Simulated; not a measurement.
**Ta4N5: a trial structure relaxed**

Aim: relax Ta4N5 from this start, structure listed in a database for this formula (I4/m, No. 87), and see where it ends.

Method: DFT PBE, scalar-relativistic, plane waves, PAW.

2 further runs of the same task are left out: 1 that didn't finish, 1 set aside as unsound or not needed.

Symmetry: I4/m, No. 87, tetragonal system. Conventional cell: a = 6.873 Å, b = 6.873 Å, c = 4.275 Å, α = 90.00°, β = 90.00°, γ = 90.00°. Ta (site symmetry m) has 6 N at 2.07 to 2.21 Å as nearest neighbours. N (site symmetry 4/m) has 4 Ta at 2.07 Å as nearest neighbours. Around N (site symmetry m) lie 5 Ta at 2.15 to 2.21 Å.

As a file:

```xyz
9
Lattice="-3.4363 3.4363 2.1375 3.4363 -3.4363 2.1375 3.4363 3.4363 -2.1375" Properties=species:S:1:pos:R:3 pbc="T T T"
Ta    0.7245    1.9437    2.1375
Ta    1.9437   -0.7245    2.1375
Ta    1.4925    4.1608    0.0000
Ta    2.7118    1.4925    0.0000
N     0.0000    0.0000    2.1375
N    -1.3124    2.8072    2.1375
N     2.8072    1.3124    2.1375
N     0.6291    2.1239    0.0000
N     4.7487    0.6291    0.0000
```

The structure above is the start of the run; the results belong to its end.

Formation energies count from the elements, computed with the same settings in runs not shown here.

| quantity | value |
| --- | --- |
| cell (conventional) | a = 6.892 Å, b = 6.892 Å, c = 4.287 Å, α = 90.00°, β = 90.00°, γ = 90.00° |
| space group | I4/m (No. 87) |
| volume | 11.31 Å³/atom |
| gap on the mesh | none (metal) |
| formation energy from the elements | -1.080 eV/atom |

In words: The space group stayed I4/m, and from the first guess the volume went from 11.22 to 11.31 Å³/atom. With -1.08 eV/atom it lies under the elements, which doesn't yet make it stable against other compounds of them. The runs treat Ta without spin-orbit coupling. The final runs have no spin polarisation, so no magnetic state was tried and one may lie lower.

**Question.** Which input and command would start the relaxation behind these results?

The input that was run (others would do too):

Contents of input.yaml:

```yaml
crystal:
  lattice:
    - [-3.4362702628, 3.4362702628, 2.1374763015]
    - [3.4362702628, -3.4362702628, 2.1374763015]
    - [3.4362702628, 3.4362702628, -2.1374763015]
  atoms:
    - { symbol: Ta, position: [0.78282472, 0.60542174, 0.38824646] }
    - { symbol: Ta, position: [0.39457826, 0.78282472, 0.17740297] }
    - { symbol: Ta, position: [0.60542175, 0.21717528, 0.82259703] }
    - { symbol: Ta, position: [0.21717528, 0.39457825, 0.61175354] }
    - { symbol: "N", position: [0.5, 0.5, 0.0] }
    - { symbol: "N", position: [0.90846657, 0.30903948, 0.21750605] }
    - { symbol: "N", position: [0.69096052, 0.90846657, 0.59942709] }
    - { symbol: "N", position: [0.30903948, 0.09153343, 0.40057291] }
    - { symbol: "N", position: [0.09153343, 0.69096052, 0.78249395] }
basis:
  ecutwfc: 420
kpoints:
  mp_grid: { grid: [10, 10, 10] }
hamiltonian:
  xc: pbe
scf:
  occupations: { method: gaussian, width: 0.1 }
output:
  forces: true
  stress: true
  eigenvalues: true
relax:
  adjacent_minimum: "off"
  f_tol: 0.01
  max_steps: 80
  cell: { stress_tol: 0.05 }
```

Command:

```bash
> dft run input.yaml --threads 1 --pin off --max-ram 2560MiB --backend cpu --events-out ev --progress --plain --runs-dir out
```

Cost: 3 timed runs behind this (inputs of 9 atoms; 1 unconverged or failed) lasted 14 s to 6.8 min of wall time each, on one thread of Intel Xeon Platinum 8259CL (Skylake/Cascade Lake). Among them: PBE single point, 14 s; PBE cell relaxation, 6.8 min. This isn't a like-for-like benchmark. The hosts were shared, so the times are rough. The program was a development build.
